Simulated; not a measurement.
# Cs2HgF4: one candidate structure, part 2 of 2

Aim: relax Cs2HgF4 from this start, structure listed in a database for this formula (I4/mmm, No. 139), and see where it ends.

DFT PBE, scalar-relativistic, plane waves, PAW. Earlier steps stand in the parts before.

### Step 4. Variant: structure, dispersion d3bj, spin_polarized true

File input.yaml:

```yaml
crystal:
  lattice:
    - [-2.3831473287, 2.3831473287, 7.3032181967]
    - [2.3831473287, -2.3831473287, 7.3032181967]
    - [2.3831473287, 2.3831473287, -7.3032181967]
  atoms:
    - { symbol: Cs, position: [0.3578207778, 0.3578207778, 0.0], spin: 0.2 }
    - { symbol: Cs, position: [0.6421792222, 0.6421792222, 0.0], spin: 0.2 }
    - { symbol: Hg, position: [0.0, 0.0, 0.0], spin: 0.2 }
    - { symbol: F, position: [0.154235587, 0.154235587, 0.0], spin: 0.2 }
    - { symbol: F, position: [0.845764413, 0.845764413, 0.0], spin: 0.2 }
    - { symbol: F, position: [0.0, 0.5, 0.5], spin: 0.2 }
    - { symbol: F, position: [0.5, 0.0, 0.5], spin: 0.2 }
basis:
  ecutwfc: 420
kpoints:
  mp_grid: { grid: [8, 8, 8] }
hamiltonian:
  xc: pbe
  dispersion: d3bj
scf:
  occupations: { method: gaussian, width: 0.02 }
output:
  forces: true
  eigenvalues: true
  stress: true
magnetization:
  spin_polarized: true
```

Command:

```
dft run input.yaml --threads 1 --pin off --max-ram 2560MiB --backend cpu --events-out ev --progress --plain --runs-dir out
```

What it wrote (excerpt; [...] marks lines left out):

```text
Warning: RAYON_NUM_THREADS=1 ignored (pool sized by the plan → 1); use --threads N
[...]
Pseudopotentials: kind: paw
Pseudopotential: Cs, paw, valence charge 9, recommended cutoff 420 eV (normal), Cs.paw
Pseudopotential: Hg, paw, valence charge 20, recommended cutoff 420 eV (normal), Hg.paw
Pseudopotential: F, paw, valence charge 7, recommended cutoff 420 eV (normal), F.paw
Functional definition: PBE
[...]
Crystal: 7 atoms, lattice volume = 165.911 Å³
Basis set: ecut = 420 eV, 3233 PW (Γ), FFT grids on a1+a3, a2+a3, a3, exchange–correlation on 64×64×108 points (8 copies of the dense FFT grid, shifted against one another)
Bands: 41, of which v1, the nominal top of the filled ones, is band 33 counted from 1 (32 counted from 0)
Symmetry: 16 space group operations
Space group: I4/mmm (ITA 139), of the structure as read, at distance tolerance 5.5e-5 Å
Magnetic group: BNS 139.531 (UNI 1191), of the structure as read, at distance tolerance 5.5e-5 Å
k-points: 59 of 512
[...]
Starting moments: Σ|m| = 1.4 μB on 7 of 7 sites
[...]
WARN: the starting moments were not kept: the SCF closed with an absolute magnetisation of 5.0e-6 μB, where they sum to 1.4 μB in size (7 sites). That is at most 0.1 of that sum. Measured as dr2_m measures the in/out step, that magnetisation stands 6.3e-12 eV from none, at or under the [...]
SCF converged after 14 iterations
Magnetization: 0.0000 μB (33.0000 up, 33.0000 down)
Absolute magnetization: 0.0000 μB (∫|ρ↑−ρ↓|, with the PAW one-centre terms)
Spin contamination: 0.0000 ħ² per cell (⟨S²⟩ above its minimum at these occupations)
[...]
Free energy (F): -28393.639710 eV
[...]
E sigma→0 (E₀):  -28393.639710 eV
Fermi energy:    4.819407 eV
[...]
--- Forces (eV/Å), atoms counted from 1 ---
  atom   1  Cs     0.00000000     0.00000000     0.00214439
  atom   2  Cs     0.00000000     0.00000000    -0.00214439
  atom   3  Hg     0.00000000    -0.00000000     0.00000000
  atom   4  F      0.00000000    -0.00000000    -0.00911632
  atom   5  F      0.00000000     0.00000000     0.00911632
  atom   6  F      0.00000000     0.00000000    -0.00000000
  atom   7  F      0.00000000     0.00000000    -0.00000000
[...]
--- Stress (GPa, compression-positive) ---
       -0.840793       0.000000       0.000000
        0.000000      -0.840793       0.000000
        0.000000       0.000000      -0.813488
  P = ⅓ Tr σ = -0.8317 GPa (-8.317 kbar)
--- Band table (eV; the first three rows and the last of 118) ---
[...]
```

It took 80 s on 1 thread of Arm Neoverse V2, shared host; peak memory 0.78 GiB.

```tsv
run	ending	energy change	pressure (GPa)	gap (eV)	force (eV/Å)	cycles	time
step 3	converged	0	0.0	2.15	0.00	-	4.7 min
variant	converged	-133.2 meV/atom (dispersion and other settings together)	-0.8	2.15	0.01	14	80 s
```

The moments died out, so spin adds nothing to this shift.

### Step 5. Results

What follows sums up all 2 parts. Changes of volume or cell count from the first structure of part 1.

Formation energies count from the elements, computed with the same settings in runs not shown here.

| quantity | value |
| --- | --- |
| cell (conventional) | a = 4.766 Å, b = 4.766 Å, c = 14.606 Å, α = 90.00°, β = 90.00°, γ = 90.00° |
| space group | I4/mmm (No. 139) |
| volume | 23.70 Å³/atom |
| gap on the mesh | 2.15 eV |
| formation energy from the elements | -2.195 eV/atom |

The space group stayed I4/mmm, and from the first guess the volume went from 22.41 to 23.70 Å³/atom. With -2.19 eV/atom it lies under the elements, which doesn't yet make it stable against other compounds of them. Spin-orbit coupling is left out, which matters for the bands of Hg.

The gaps are Kohn-Sham values of a semilocal functional, not quasiparticle or optical gaps. Such gaps usually fall short of the measured ones; spin-orbit coupling, left out here, narrows gaps with Hg, so the two errors partly cancel.
